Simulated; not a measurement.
# MgBr+ (triplet): one geometry, many settings at distance Br1–Mg2 = 2.287 Å

What do other methods and options give for MgBr+ (triplet) at this geometry, and how long do they take?

Program: an electronic-structure code, Gaussian basis. Level of theory: the settings change from run to run. These are calculated values, not measurements.

47 further runs of the same task are left out: 22 for a known fault of the program, 2 for a mislabelled method, 19 that didn't finish, 4 set aside as unsound or not needed.

**1. The system**

The geometry derives from a PBE0/def2-TZVP stationary point (not a proven minimum). One bond is set to the value named and the two fragments are kept rigid. No spin-orbit coupling is included. The filled d shell of Br may be among the frozen orbitals whatever the setting's name suggests; the logs give the count.

2 atoms, charge 1, spin multiplicity 3.

Atoms are counted from 1 here; the program's logs count them from 0.

Bond lengths: Br1–Mg2 2.287 Å.

**2. CCSD/6-31G**

in.yaml

```yaml
crystal:
  periodic: [false, false, false]
  atoms:
    - {symbol: Br, position_ang: [0.000000, 0.000000, 0.000000]}
    - {symbol: Mg, position_ang: [0.000000, 0.000000, 2.287000]}
basis:
  gaussian: {orbitals: 6-31G}
total_charge: 1
magnetization: {spin_polarized: false, initial_magnetization: 2}
hamiltonian: {xc: {name: PBE0}}
correlation: {method: ccsd, electrons: valence}
scf: {lower_state_search: off}
```

The run is started by

```
$ dft run in.yaml --threads 1 --pin off --events-out ev --progress --plain --max-ram 2393MiB
```

The program printed, shortened:

```text
Functional definition: PBE0
  name "PBE0"
  cite "Adamo & Barone, J. Chem. Phys. 110, 6158 (1999) doi:10.1063/1.478522"
  cite "Perdew, Burke & Ernzerhof, Phys. Rev. Lett. 77, 3865 (1996) doi:10.1103/PhysRevLett.77.3865"
  parent pbe
[...]
394 factors; integrals over basis functions are off by at most 3.6e-4 eV
[...]
mean field -75459.90126777 eV, -2773.1002230326 hartree, gradient 9.0e-7 eV, S^2 2.000000; 0 other end points of the search recorded, 0 dependent functions left out
10 core orbitals not correlated: weight in the atoms' cores, before any rotation towards them, 1.000 or more for the frozen orbitals, at most 0.000 for the correlated occupied ones
reference -75412.31821236 eV, -2771.3515779991 hartree; 14, 12 occupied and 18, 20 virtual orbitals, 394 factors
second order -4.58907007 eV of doubles, -0.10769926 eV of singles
cycle   1  -4.50447363 eV  change    1.9e-1 eV  update   3.3e-2
[...]
cycle   9  -4.58928809 eV  change    1.5e-5 eV  update   1.3e-5
Total energy: -75416.90750045 eV, -2771.5202312256 hartree
Checks for a lower state left out: stability, starts, cluster_reference, orbital_swaps, neighbouring_geometries, increment
```

It took 3.8 s on 1 thread of Intel Xeon at 2.50GHz, shared host.

From the report: correlation -4.5893 eV; T1 0.010; largest double amplitude 0.03. The orbitals are Kohn-Sham ones, so correlation energy and T1 don't compare with those on Hartree-Fock orbitals.

**3. HF/aug-cc-pVDZ**

in.yaml

```yaml
crystal:
  periodic: [false, false, false]
  atoms:
    - {symbol: Br, position_ang: [0.000000, 0.000000, 0.000000]}
    - {symbol: Mg, position_ang: [0.000000, 0.000000, 2.287000]}
basis:
  gaussian: {orbitals: aug-cc-pVDZ}
total_charge: 1
magnetization: {spin_polarized: true, initial_magnetization: 2}
hamiltonian: {xc: hf}
output: {forces: true, orbitals: {seedname: orbitals}}
```

Same command.

The program printed, shortened:

```text
Functional definition: HF
  name "HF"
  cite "Fock, Z. Phys. 61, 126 (1930) doi:10.1007/BF01340294"
  parent pbe
[...]
656 factors; integrals over basis functions are off by at most 9.0e-4 eV
[...]
mean field -75422.33589859 eV, -2771.7197211778 hartree, gradient 1.1e-5 eV, S^2 2.006738; 0 other end points of the search recorded, 0 dependent functions left out
[...]
reference -75422.33589859 eV, -2771.7197211778 hartree; 24, 22 occupied and 39, 41 virtual orbitals, 656 factors
Total energy: -75422.33589859 eV, -2771.7197211778 hartree
Atom 0 at     0.000000     0.000000     0.000000 Å, force     0.000000     0.000000    -3.716981 eV/Å
Atom 1 at     0.000000     0.000000     2.287000 Å, force    -0.000000    -0.000000     3.716981 eV/Å
Dipole moment:    -0.000000     0.000000     0.635179 e Å
```

Run time: 6.5 s. Hardware: 1 thread of Intel Xeon at 2.50GHz, shared host.

From the report: ⟨S²⟩ of the determinant 2.007 (pure triplet: 2.00).

**4. CCSD(T) on UHF/def2-SVP**

in.yaml

```yaml
crystal:
  periodic: [false, false, false]
  atoms:
    - {symbol: Br, position_ang: [0.000000, 0.000000, 0.000000]}
    - {symbol: Mg, position_ang: [0.000000, 0.000000, 2.287000]}
basis:
  gaussian: {orbitals: def2-SVP}
total_charge: 1
magnetization: {spin_polarized: true, initial_magnetization: 2}
correlation: {method: ccsd_t, electrons: outside_noble_gas}
accuracy: high
scf: {lower_state_search: off}
```

Same command.

The program printed, shortened:

```text
Functional definition: HF
  name "HF"
  cite "Fock, Z. Phys. 61, 126 (1930) doi:10.1007/BF01340294"
  parent pbe
[...]
807 factors; integrals over basis functions are off by at most 4.7e-9 eV
[...]
mean field -75412.46145048 eV, -2771.3568419030 hartree, gradient 2.6e-8 eV, S^2 2.006482; 0 other end points of the search recorded, 0 dependent functions left out
19 core orbitals not correlated: weight in the atoms' cores, before any rotation towards them, 1.000 or more for the frozen orbitals, at most 0.000 for the correlated occupied ones
reference -75412.46145048 eV, -2771.3568419030 hartree; 5, 3 occupied and 26, 28 virtual orbitals, 807 factors
second order -2.79848597 eV of doubles, -0.00000000 eV of singles
cycle   1  -3.13430572 eV  change   -3.4e-1 eV  update   3.7e-2
[...]
cycle  19  -3.23078408 eV  change  -5.8e-11 eV  update  8.1e-10
perturbative correction -0.05381609 eV, -0.0019777047 hartree
Total energy: -75415.74605065 eV, -2771.4775487328 hartree
Checks for a lower state left out: stability, starts, cluster_reference, orbital_swaps, neighbouring_geometries, increment
```

Wall time 4.9 s (1 thread of Intel Xeon at 2.50GHz, shared host).

From the report: ⟨S²⟩ of the determinant 2.006 (pure triplet: 2.00); correlation -3.2846 eV; T1 0.009; largest double amplitude 0.04.

**5. CASSCF(4,10)/def2-mTZVP**

in.yaml

```yaml
crystal:
  periodic: [false, false, false]
  atoms:
    - {symbol: Br, position_ang: [0.000000, 0.000000, 0.000000]}
    - {symbol: Mg, position_ang: [0.000000, 0.000000, 2.287000]}
basis:
  gaussian: {orbitals: def2-mTZVP, fitting: {mean_field: def2-universal-jkfit}}
total_charge: 1
magnetization: {spin_polarized: false, initial_magnetization: 2}
correlation: {active_space: {window: {electrons: 4, orbitals: 10}, states: [{multiplicity: 3, weights: [1, 0.5, 1]}], root: 2}}
scf: {lower_state_search: off}
```

Same command.

The program printed:

```text
Functional definition: HF
  name "HF"
  cite "Fock, Z. Phys. 61, 126 (1930) doi:10.1007/BF01340294"
  parent pbe
  exchange = exact_x
  correlation = 0
these checks for a lower state are left out or cut short: stability, starts, cluster_reference, orbital_swaps, neighbouring_geometries, increment
378 factors; integrals over basis functions are off by at most 2.8e-3 eV
mean field evaluation 1: about -75422.1235 eV, gradient 1.4e1 eV
mean field evaluation 2: about -75422.6668 eV, gradient 7.5e0 eV
mean field evaluation 4: about -75422.7465 eV, gradient 2.5e-1 eV
mean field -75422.74720585 eV, -2771.7348364408 hartree, gradient 1.1e-6 eV, S^2 2.000000; 0 other end points of the search recorded, 0 dependent functions left out
reference -75422.74720585 eV, -2771.7348364408 hartree; 24, 22 occupied and 26, 28 virtual orbitals, 378 factors
state -75423.45269163 eV, -2771.7607625648 hartree
state -75423.44716775 eV, -2771.7605595660 hartree
state -75418.47516127 eV, -2771.5778416981 hartree
Total energy: -75418.47516127 eV, -2771.5778416981 hartree
Checks for a lower state left out: stability, starts, cluster_reference, orbital_swaps, neighbouring_geometries, increment
```

Run time: 12 s. Hardware: 1 thread of Intel Xeon at 2.50GHz, shared host.

From the report: 2,025 determinants; active occupations (of the averaged states) 1.59, 1.38, 0.60, 0.21, 0.19, 0.01, 0.01, 0.00, 0.00, 0.00.

**6. MRCISD+Q(relaxed)(4,6)/cc-pVDZ**

in.yaml

```yaml
crystal:
  periodic: [false, false, false]
  atoms:
    - {symbol: Br, position_ang: [0.000000, 0.000000, 0.000000]}
    - {symbol: Mg, position_ang: [0.000000, 0.000000, 2.287000]}
basis:
  gaussian: {orbitals: cc-pVDZ}
total_charge: 1
magnetization: {spin_polarized: false, initial_magnetization: 2}
correlation: {method: fic_mrcisd_q_relaxed, electrons: outside_noble_gas, active_space: {window: {electrons: 4, orbitals: 6}}}
accuracy: high
```

Same command.

The program printed, shortened:

```text
Functional definition: HF
  name "HF"
  cite "Fock, Z. Phys. 61, 126 (1930) doi:10.1007/BF01340294"
  parent pbe
[...]
840 factors; integrals over basis functions are off by at most 4.6e-9 eV
[...]
mean field -75422.16834125 eV, -2771.7135635592 hartree, gradient 3.7e-8 eV, S^2 2.000000; 4 other end points of the search recorded, 0 dependent functions left out
reference -75422.16834125 eV, -2771.7135635592 hartree; 24, 22 occupied and 21, 23 virtual orbitals, 840 factors
state -75422.73214008 eV, -2771.7342827841 hartree
contracted CI cycle   1: correlation 0.00000000 eV, 0.0000000000 hartree, residual 1.22e1 eV
contracted CI cycle   2: correlation -2.47590369 eV, -0.0909877824 hartree, residual 2.12e0 eV
contracted CI cycle   3: correlation -2.56656084 eV, -0.0943193711 hartree, residual 7.18e-1 eV
[...]
contracted CI cycle   7: correlation -2.58014187 eV, -0.0948184650 hartree, residual 1.88e-2 eV
contracted CI cycle   8: correlation -2.58015070 eV, -0.0948187895 hartree, residual 7.42e-3 eV
contracted CI cycle   9: correlation -2.58015218 eV, -0.0948188435 hartree, residual 3.11e-3 eV
contracted CI cycle  10: correlation -2.58015245 eV, -0.0948188535 hartree, residual 1.37e-3 eV
contracted CI cycle  11: correlation -2.58015249 eV, -0.0948188552 hartree, residual 5.56e-4 eV
contracted CI cycle  12: correlation -2.58015250 eV, -0.0948188555 hartree, residual 1.93e-4 eV
contracted CI cycle  13: correlation -2.58015250 eV, -0.0948188555 hartree, residual 6.46e-5 eV
contracted CI cycle  14: correlation -2.58015250 eV, -0.0948188555 hartree, residual 2.25e-5 eV
contracted CI cycle  15: correlation -2.58015250 eV, -0.0948188555 hartree, residual 7.85e-6 eV
state -75422.73214008 eV, -2771.7342827841 hartree; corrected -75425.44196799 eV, -2771.8338671228 hartree
Total energy: -75425.44196799 eV, -2771.8338671228 hartree
```

Wall time 34 s (1 thread of Intel Xeon at 2.50GHz, shared host).

From the report: 112 determinants; active occupations 1.98, 1.00, 1.00, 0.01, 0.01, 0.00.

**7. CCSDT(Q) on ROHF/cc-pVDZ**

in.yaml

```yaml
crystal:
  periodic: [false, false, false]
  atoms:
    - {symbol: Br, position_ang: [0.000000, 0.000000, 0.000000]}
    - {symbol: Mg, position_ang: [0.000000, 0.000000, 2.287000]}
basis:
  gaussian: {orbitals: cc-pVDZ}
total_charge: 1
magnetization: {spin_polarized: false, initial_magnetization: 2}
correlation: {method: ccsdt_q, electrons: outside_noble_gas}
scf: {lower_state_search: light}
output: {forces: true}
```

Same command.

The program printed, shortened:

```text
Functional definition: HF
  name "HF"
  cite "Fock, Z. Phys. 61, 126 (1930) doi:10.1007/BF01340294"
  parent pbe
[...]
834 factors; integrals over basis functions are off by at most 2.3e-7 eV
[...]
mean field -75422.16834120 eV, -2771.7135635571 hartree, gradient 5.2e-6 eV, S^2 2.000000; 7 other end points of the search recorded, 0 dependent functions left out
[...]
determinant -75422.16834120 eV, -2771.7135635571 hartree, with singles and doubles -75425.35719752 eV, -2771.8307518656 hartree
determinant -75420.96048173 eV, -2771.6691755406 hartree, with singles and doubles -75424.18530151 eV, -2771.7876854815 hartree
determinant -75418.95795053 eV, -2771.5955838761 hartree, with singles and doubles -75422.22152365 eV, -2771.7155179763 hartree
determinant -75418.77372871 eV, -2771.5888138493 hartree, with singles and doubles -75422.02942405 eV, -2771.7084584463 hartree
19 core orbitals not correlated: weight in the atoms' cores, before any rotation towards them, 1.000 or more for the frozen orbitals, at most 0.000 for the correlated occupied ones
reference -75422.16834120 eV, -2771.7135635571 hartree; 5, 3 occupied and 21, 23 virtual orbitals, 834 factors
second order -2.72384176 eV of doubles, -0.06626933 eV of singles
cycle   1  -3.11051388 eV  change   -3.2e-1 eV  update   4.1e-2
[...]
cycle  15  -3.25229343 eV  change    1.5e-7 eV  update   3.6e-7
perturbative correction -0.00431279 eV, -0.0001584921 hartree
[...]
Total energy: -75425.42494742 eV, -2771.8332416282 hartree
Atom 0 at     0.000000     0.000000     0.000000 Å, force     0.000000    -0.000000    -3.661095 eV/Å
Atom 1 at     0.000000     0.000000     2.287000 Å, force    -0.000000    -0.000000     3.661095 eV/Å
Dipole moment:     0.000000     0.000000     0.672643 e Å
```

It took 86 s on 1 thread of Intel Xeon at 2.50GHz, shared host; peak memory 0.4 GiB.

From the report: correlation -3.2566 eV; T1 0.015; largest double amplitude 0.04.

**8. All runs side by side**

Where basis and cores are those of an earlier UCCSDT(Q)/cc-pVDZ run (-75425.4283 eV), and the state is the same kind, the miss against it is given.

| level | correlated | functions | energy (eV) | from UCCSDT(Q) (meV) | time |
| --- | --- | --- | --- | --- | --- |
| CCSD/6-31G (on PBE0 orbitals) | valence | 42 | -75416.9075 |  | 3.8 s |
| HF/aug-cc-pVDZ |  | 63 | -75422.3359 |  | 6.5 s |
| CCSD(T) on UHF/def2-SVP | outside noble gas | 50 | -75415.7461 |  | 4.9 s |
| CASSCF(4,10)/def2-mTZVP (excited root 2 of an average) |  | 50 | -75418.4752 |  | 12 s |
| MRCISD+Q(relaxed)(4,6)/cc-pVDZ | outside noble gas | 45 | -75425.4420 | -13.7 | 34 s |
| CCSDT(Q) on ROHF/cc-pVDZ | outside noble gas | 45 | -75425.4249 | 3.3 | 86 s |

**9. What came out**

| quantity | value |
| --- | --- |
| runs | 6 |
| quickest | CCSD/6-31G (on PBE0 orbitals), 3.8 s |
| slowest | CCSDT(Q) on ROHF/cc-pVDZ, 86 s |

Total energies in different bases, with other cores or another treatment of relativity can't be set against each other. CCSDT(Q) on ROHF/cc-pVDZ took 23 times as long as CCSD/6-31G (on PBE0 orbitals); the jobs differ in more than the method. Among the correlated runs with a miss given, it spans -14 to +3 meV.
